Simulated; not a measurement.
# AlGaN2: biaxial against axial strain

Aim: for AlGaN2, strain the cell in the xy plane and along z independently.

Method: DFT LDA, scalar-relativistic, plane waves, PAW.

### Step 1. Starting point

The structure is trigonal, space group P3m1 (No. 156). Conventional cell: a = 3.145 Å, b = 3.145 Å, c = 5.097 Å, α = 90.00°, β = 90.00°, γ = 120.00°. Al (site symmetry 3m) has 4 N at 1.89 to 1.90 Å as nearest neighbours. Ga (site symmetry 3m) is surrounded by 4 N at 1.93 to 1.96 Å. N (site symmetry 3m) is surrounded by 3 Al at 1.90 Å and 1 Ga at 1.96 Å. N (site symmetry 3m) is surrounded by 1 Al at 1.89 Å and 3 Ga at 1.93 Å.

Coordinates:

```xyz
4
Lattice="3.1453 0.0000 0.0000 -1.5726 2.7239 0.0000 0.0000 0.0000 5.0969" Properties=species:S:1:pos:R:3 pbc="T T T"
Al    0.0000    0.0000    5.0931
Ga    1.5726    0.9080    2.5340
N     1.5726    0.9080    0.5699
N     0.0000    0.0000    3.2017
```

It goes back to an entry of the Materials Project, which need not be the stable form.

No relaxation comes first: the listed cell is the starting point.

### Step 2. The reference cell

Reference values: F = -4971.9035 eV; pressure -5.00 GPa; largest force 0.178 eV/Å; gap on the mesh 2.89 eV. It was computed beforehand with the settings of the runs below.

### Step 3. The scan: biaxial against axial strain

The cell is strained by p along both x and y and by q along z, with fractional coordinates fixed.

### Step 4. Point p = -0.030, q = -0.030

input.yaml

```yaml
crystal:
  lattice:
    - [3.0509241648, 0.0, 0.0]
    - [-1.5254620824, 2.6421778317, 0.0]
    - [0.0, 0.0, 4.9439869181]
  atoms:
    - { symbol: Al, position: [0.0, 0.0, 0.99926377] }
    - { symbol: Ga, position: [0.6666666667, 0.3333333333, 0.49717421] }
    - { symbol: "N", position: [0.6666666667, 0.3333333333, 0.11180364] }
    - { symbol: "N", position: [0.0, 0.0, 0.62815839] }
basis:
  ecutwfc: 420
kpoints:
  mp_grid: { grid: [9, 9, 6] }
hamiltonian:
  xc: lda
scf:
  occupations: { method: gaussian, width: 0.05 }
output:
  forces: true
  stress: true
  eigenvalues: true
```

Started as:

```sh
$ dft run input.yaml --threads 1 --pin off --max-ram 1228MiB --backend cpu --events-out ev --progress --plain --runs-dir out
```

Standard output, shortened:

```text
Warning: RAYON_NUM_THREADS=1 ignored (pool sized by the plan → 1); use --threads N
[...]
Pseudopotentials: kind: paw
Pseudopotential: Al, paw, valence charge 3, recommended cutoff 420 eV (normal), Al.paw
Pseudopotential: Ga, paw, valence charge 13, recommended cutoff 420 eV (normal), Ga.paw
Pseudopotential: N, paw, valence charge 5, recommended cutoff 420 eV (normal), N.paw
Functional definition: SPW92
[...]
Crystal: 4 atoms, lattice volume = 39.854 Å³
Basis set: ecut = 420 eV, 785 PW (Γ)
Bands: 17, of which v1, the nominal top of the filled ones, is band 13 counted from 1 (12 counted from 0)
Symmetry: 6 space group operations
Space group: P3m1 (ITA 156), of the structure as read, at distance tolerance 3.4e-5 Å
k-points: 62 of 486 (time reversal used)
[...]
SCF iter   1: F=—  HF=-4971.813858 eV  |F-HF|=—  |Δ(HF+E_count)|=         —  Δρ=1.20e-2  dr2=5.79e-2  ethr=1.77e-3  ⟨swp⟩=5.3  Hψ=5344  notcnv=0
[...]
SCF iter   7: F=-4971.795289 eV  HF=-4971.795289 eV  |F-HF|=1.77e-9  |Δ(HF+E_count)|=   4.15e-8  Δρ=2.67e-6  dr2=2.90e-9  ethr=3.85e-10  ⟨swp⟩=4.0  Hψ=3650  notcnv=0
[...]
SCF converged after 7 iterations
Free energy (F): -4971.795289 eV
[...]
E sigma→0 (E₀):  -4971.795289 eV
Fermi energy:    11.263540 eV
[...]
--- Forces (eV/Å), atoms counted from 1 ---
  atom   1  Al     0.00000000    -0.00000000     0.10470791
  atom   2  Ga    -0.00000000     0.00000000    -0.06814162
  atom   3  N      0.00000000    -0.00000000     0.12661152
  atom   4  N     -0.00000000    -0.00000000    -0.16316054
[...]
--- Stress (GPa, compression-positive) ---
       15.763586       0.000000      -0.000000
        0.000000      15.763586       0.000000
       -0.000000       0.000000      15.450695
  P = ⅓ Tr σ = 15.6593 GPa (156.593 kbar)
--- Band table (eV; the first three rows and the last of 62) ---
  k-point 0: bands = ["-6.7860", "-5.2412", "-3.9027", "-3.9027", "-3.5480", "-3.5480", "-2.6818", "2.2748", "8.2353", "8.2353", "9.3235", "9.4777", "9.4777", "13.0489", "15.6254", "19.6456", "20.4563"]
[...]
```

Run time: 4.7 s. Hardware: 1 thread of an x86-64 CPU, shared host; peak memory 0.48 GiB.

### Step 5. Point p = -0.030, q = 0.000

Changes to input.yaml since step 4:

```diff
@@ -4,3 +4,3 @@
     - [-1.5254620824, 2.6421778317, 0.0]
-    - [0.0, 0.0, 4.9439869181]
+    - [0.0, 0.0, 5.09689373]
   atoms:
```

Started as:

```sh
$ dft run input.yaml --threads 1 --pin off --max-ram 1228MiB --backend cpu --events-out ev --progress --plain --runs-dir out
```

Standard output, shortened:

```text
Warning: RAYON_NUM_THREADS=1 ignored (pool sized by the plan → 1); use --threads N
[...]
[... 5 set-up lines as earlier in the session ...]
[...]
Crystal: 4 atoms, lattice volume = 41.086 Å³
Basis set: ecut = 420 eV, 785 PW (Γ)
Bands: 17, of which v1, the nominal top of the filled ones, is band 13 counted from 1 (12 counted from 0)
[... 1 set-up line as earlier in the session ...]
Space group: P3m1 (ITA 156), of the structure as read, at distance tolerance 3.5e-5 Å
k-points: 62 of 486 (time reversal used)
[...]
SCF iter   1: F=—  HF=-4971.867090 eV  |F-HF|=—  |Δ(HF+E_count)|=         —  Δρ=1.19e-2  dr2=6.04e-2  ethr=1.77e-3  ⟨swp⟩=5.4  Hψ=5380  notcnv=0
[...]
SCF iter   6: F=-4971.848173 eV  HF=-4971.848173 eV  |F-HF|=7.44e-8  |Δ(HF+E_count)|=   4.14e-8  Δρ=9.03e-6  dr2=6.65e-8  ethr=3.85e-10  ⟨swp⟩=5.4  Hψ=5029  notcnv=0
[...]
SCF converged after 6 iterations
Free energy (F): -4971.848173 eV
[...]
E sigma→0 (E₀):  -4971.848173 eV
Fermi energy:    10.714014 eV
[...]
--- Forces (eV/Å), atoms counted from 1 ---
  atom   1  Al     0.00000000     0.00000000    -0.30892620
  atom   2  Ga     0.00000000    -0.00000000    -0.40638188
  atom   3  N      0.00000000     0.00000000     0.47008970
  atom   4  N      0.00000000    -0.00000000     0.24509919
[...]
--- Stress (GPa, compression-positive) ---
       12.984049       0.000000      -0.000000
        0.000000      12.984049      -0.000000
       -0.000000      -0.000000      -0.999874
  P = ⅓ Tr σ = 8.3227 GPa (83.227 kbar)
--- Band table (eV; the first three rows and the last of 62) ---
  k-point 0: bands = ["-6.9854", "-5.5614", "-4.3276", "-4.3276", "-3.9849", "-3.9849", "-3.2235", "1.9589", "7.9644", "7.9644", "8.8000", "9.1043", "9.1043", "12.3232", "15.2591", "18.8181", "20.1109"]
[...]
```

Wall time 4.6 s (1 thread of an x86-64 CPU, shared host); peak memory 0.47 GiB.

### Step 6. At p = -0.030, q = 0.030

Changes to input.yaml since step 5:

```diff
@@ -4,3 +4,3 @@
     - [-1.5254620824, 2.6421778317, 0.0]
-    - [0.0, 0.0, 5.09689373]
+    - [0.0, 0.0, 5.2498005419]
   atoms:
```

Started as:

```sh
$ dft run input.yaml --threads 1 --pin off --max-ram 1228MiB --backend cpu --events-out ev --progress --plain --runs-dir out
```

Standard output, shortened:

```text
[...]
SCF converged after 6 iterations
Free energy (F): -4971.789242 eV
[...]
E sigma→0 (E₀):  -4971.789242 eV
Fermi energy:    10.172349 eV
[...]
--- Forces (eV/Å), atoms counted from 1 ---
  atom   1  Al     0.00000000     0.00000000    -0.51162353
  atom   2  Ga     0.00000000    -0.00000000    -0.54664846
  atom   3  N      0.00000000     0.00000000     0.61310763
  atom   4  N      0.00000000     0.00000000     0.44510175
[...]
--- Stress (GPa, compression-positive) ---
       10.614409       0.000000       0.000000
        0.000000      10.614409      -0.000000
        0.000000      -0.000000     -13.800654
  P = ⅓ Tr σ = 2.4761 GPa (24.761 kbar)
--- Band table (eV; the first three rows and the last of 62) ---
  k-point 0: bands = ["-7.1839", "-5.8690", "-4.7359", "-4.7359", "-4.4067", "-4.4067", "-3.7323", "1.6717", "7.7031", "7.7031", "8.2956", "8.7531", "8.7531", "11.5910", "14.9044", "18.0276", "19.6508"]
[...]
```

Run time: 6.2 s. Hardware: 1 thread of an x86-64 CPU, shared host; peak memory 0.47 GiB.

### Step 7. Point p = 0.000, q = -0.030

Changes to input.yaml since step 6:

```diff
@@ -2,5 +2,5 @@
   lattice:
-    - [3.0509241648, 0.0, 0.0]
-    - [-1.5254620824, 2.6421778317, 0.0]
-    - [0.0, 0.0, 5.2498005419]
+    - [3.1452826441, 0.0, 0.0]
+    - [-1.572641322, 2.7238946719, 0.0]
+    - [0.0, 0.0, 4.9439869181]
   atoms:
```

Started as:

```sh
$ dft run input.yaml --threads 1 --pin off --max-ram 1228MiB --backend cpu --events-out ev --progress --plain --runs-dir out
```

Standard output, shortened:

```text
Warning: RAYON_NUM_THREADS=1 ignored (pool sized by the plan → 1); use --threads N
[...]
[... 5 set-up lines as earlier in the session ...]
[...]
Crystal: 4 atoms, lattice volume = 42.357 Å³
Basis set: ecut = 420 eV, 833 PW (Γ)
Bands: 17, of which v1, the nominal top of the filled ones, is band 13 counted from 1 (12 counted from 0)
[... 2 set-up lines as earlier in the session ...]
k-points: 62 of 486 (time reversal used)
[...]
SCF iter   1: F=—  HF=-4971.903358 eV  |F-HF|=—  |Δ(HF+E_count)|=         —  Δρ=1.17e-2  dr2=6.04e-2  ethr=1.77e-3  ⟨swp⟩=5.1  Hψ=5252  notcnv=0
[...]
SCF iter   6: F=-4971.884647 eV  HF=-4971.884647 eV  |F-HF|=7.39e-8  |Δ(HF+E_count)|=   6.40e-8  Δρ=9.97e-6  dr2=7.87e-8  ethr=3.85e-10  ⟨swp⟩=5.6  Hψ=5093  notcnv=0
[...]
SCF converged after 6 iterations
Free energy (F): -4971.884647 eV
[...]
E sigma→0 (E₀):  -4971.884647 eV
Fermi energy:    10.156452 eV
[...]
--- Forces (eV/Å), atoms counted from 1 ---
  atom   1  Al     0.00000000     0.00000000     0.47206771
  atom   2  Ga     0.00000000    -0.00000000     0.37918559
  atom   3  N     -0.00000000    -0.00000000    -0.22493869
  atom   4  N     -0.00000000    -0.00000000    -0.62648500
[...]
--- Stress (GPa, compression-positive) ---
       -3.211453       0.000000      -0.000000
        0.000000      -3.211453      -0.000000
       -0.000000      -0.000000      10.081227
  P = ⅓ Tr σ = 1.2194 GPa (12.194 kbar)
--- Band table (eV; the first three rows and the last of 62) ---
  k-point 0: bands = ["-7.1387", "-5.8105", "-4.6830", "-4.6830", "-4.4054", "-4.4054", "-3.3656", "1.8607", "7.3575", "7.3575", "8.5625", "8.5648", "8.5648", "11.7476", "14.0226", "18.5737", "18.9190"]
[...]
```

It took 4.8 s on 1 thread of an x86-64 CPU, shared host; peak memory 0.46 GiB.

### Step 8. p = 0.000, q = 0.030

Changes to input.yaml since step 7:

```diff
@@ -4,3 +4,3 @@
     - [-1.572641322, 2.7238946719, 0.0]
-    - [0.0, 0.0, 4.9439869181]
+    - [0.0, 0.0, 5.2498005419]
   atoms:
```

Started as:

```sh
$ dft run input.yaml --threads 1 --pin off --max-ram 1228MiB --backend cpu --events-out ev --progress --plain --runs-dir out
```

Standard output, shortened:

```text
Warning: RAYON_NUM_THREADS=1 ignored (pool sized by the plan → 1); use --threads N
[...]
[... 5 set-up lines as earlier in the session ...]
[...]
Crystal: 4 atoms, lattice volume = 44.977 Å³
Basis set: ecut = 420 eV, 881 PW (Γ)
Bands: 17, of which v1, the nominal top of the filled ones, is band 13 counted from 1 (12 counted from 0)
[... 1 set-up line as earlier in the session ...]
Space group: P3m1 (ITA 156), of the structure as read, at distance tolerance 3.6e-5 Å
k-points: 62 of 486 (time reversal used)
[...]
SCF iter   1: F=—  HF=-4971.834540 eV  |F-HF|=—  |Δ(HF+E_count)|=         —  Δρ=1.18e-2  dr2=6.81e-2  ethr=1.77e-3  ⟨swp⟩=5.2  Hψ=5220  notcnv=0
[...]
SCF iter   7: F=-4971.814421 eV  HF=-4971.814421 eV  |F-HF|=3.95e-9  |Δ(HF+E_count)|=   3.21e-8  Δρ=3.05e-6  dr2=5.69e-9  ethr=3.85e-10  ⟨swp⟩=4.0  Hψ=3366  notcnv=0
[...]
SCF converged after 7 iterations
Free energy (F): -4971.814421 eV
[...]
E sigma→0 (E₀):  -4971.814421 eV
Fermi energy:    9.157348 eV
[...]
--- Forces (eV/Å), atoms counted from 1 ---
  atom   1  Al     0.00000000     0.00000000    -0.20941606
  atom   2  Ga     0.00000000    -0.00000000    -0.15610912
  atom   3  N      0.00000000    -0.00000000     0.30525091
  atom   4  N      0.00000000     0.00000000     0.06032147
[...]
--- Stress (GPa, compression-positive) ---
       -6.570155       0.000000      -0.000000
        0.000000      -6.570155       0.000000
       -0.000000       0.000000     -16.434258
  P = ⅓ Tr σ = -9.8582 GPa (-98.582 kbar)
--- Band table (eV; the first three rows and the last of 62) ---
  k-point 0: bands = ["-7.4966", "-6.3984", "-5.4818", "-5.4818", "-5.2231", "-5.2231", "-4.3794", "1.2784", "6.8644", "6.8644", "7.6260", "7.8687", "7.8687", "10.4453", "13.3358", "17.0146", "18.2661"]
[...]
```

Run time: 5 s. Hardware: 1 thread of an x86-64 CPU, shared host; peak memory 0.48 GiB.

### Step 9. At p = 0.030, q = -0.030

Changes to input.yaml since step 8:

```diff
@@ -2,5 +2,5 @@
   lattice:
-    - [3.1452826441, 0.0, 0.0]
-    - [-1.572641322, 2.7238946719, 0.0]
-    - [0.0, 0.0, 5.2498005419]
+    - [3.2396411234, 0.0, 0.0]
+    - [-1.6198205617, 2.8056115121, 0.0]
+    - [0.0, 0.0, 4.9439869181]
   atoms:
```

Started as:

```sh
$ dft run input.yaml --threads 1 --pin off --max-ram 1228MiB --backend cpu --events-out ev --progress --plain --runs-dir out
```

Standard output, shortened:

```text
Warning: RAYON_NUM_THREADS=1 ignored (pool sized by the plan → 1); use --threads N
[...]
[... 5 set-up lines as earlier in the session ...]
[...]
Crystal: 4 atoms, lattice volume = 44.937 Å³
Basis set: ecut = 420 eV, 905 PW (Γ)
Bands: 17, of which v1, the nominal top of the filled ones, is band 13 counted from 1 (12 counted from 0)
[... 2 set-up lines as earlier in the session ...]
k-points: 62 of 486 (time reversal used)
[...]
SCF iter   1: F=—  HF=-4971.736367 eV  |F-HF|=—  |Δ(HF+E_count)|=         —  Δρ=1.17e-2  dr2=6.47e-2  ethr=1.77e-3  ⟨swp⟩=5.2  Hψ=5242  notcnv=0
[...]
SCF iter   6: F=-4971.716943 eV  HF=-4971.716943 eV  |F-HF|=7.58e-8  |Δ(HF+E_count)|=   4.11e-8  Δρ=9.59e-6  dr2=8.44e-8  ethr=3.85e-10  ⟨swp⟩=5.1  Hψ=4971  notcnv=0
[...]
SCF converged after 6 iterations
Free energy (F): -4971.716943 eV
[...]
E sigma→0 (E₀):  -4971.716943 eV
Fermi energy:    9.173468 eV
[...]
--- Forces (eV/Å), atoms counted from 1 ---
  atom   1  Al     0.00000000     0.00000000     0.70579203
  atom   2  Ga     0.00000000    -0.00000000     0.65616556
  atom   3  N     -0.00000000    -0.00000000    -0.44321196
  atom   4  N     -0.00000000     0.00000000    -0.91891851
[...]
--- Stress (GPa, compression-positive) ---
      -16.767939       0.000000       0.000000
        0.000000     -16.767939       0.000000
        0.000000       0.000000       5.757376
  P = ⅓ Tr σ = -9.2595 GPa (-92.595 kbar)
--- Band table (eV; the first three rows and the last of 62) ---
  k-point 0: bands = ["-7.4742", "-6.3742", "-5.4293", "-5.4293", "-5.2123", "-5.2123", "-3.9883", "1.4790", "6.5542", "6.5542", "7.7505", "7.7505", "7.8359", "10.5111", "12.5652", "17.5213", "17.5213"]
[...]
```

Run time: 5.9 s. Hardware: 1 thread of an x86-64 CPU, shared host; peak memory 0.48 GiB.

[end of part 1 of 2]
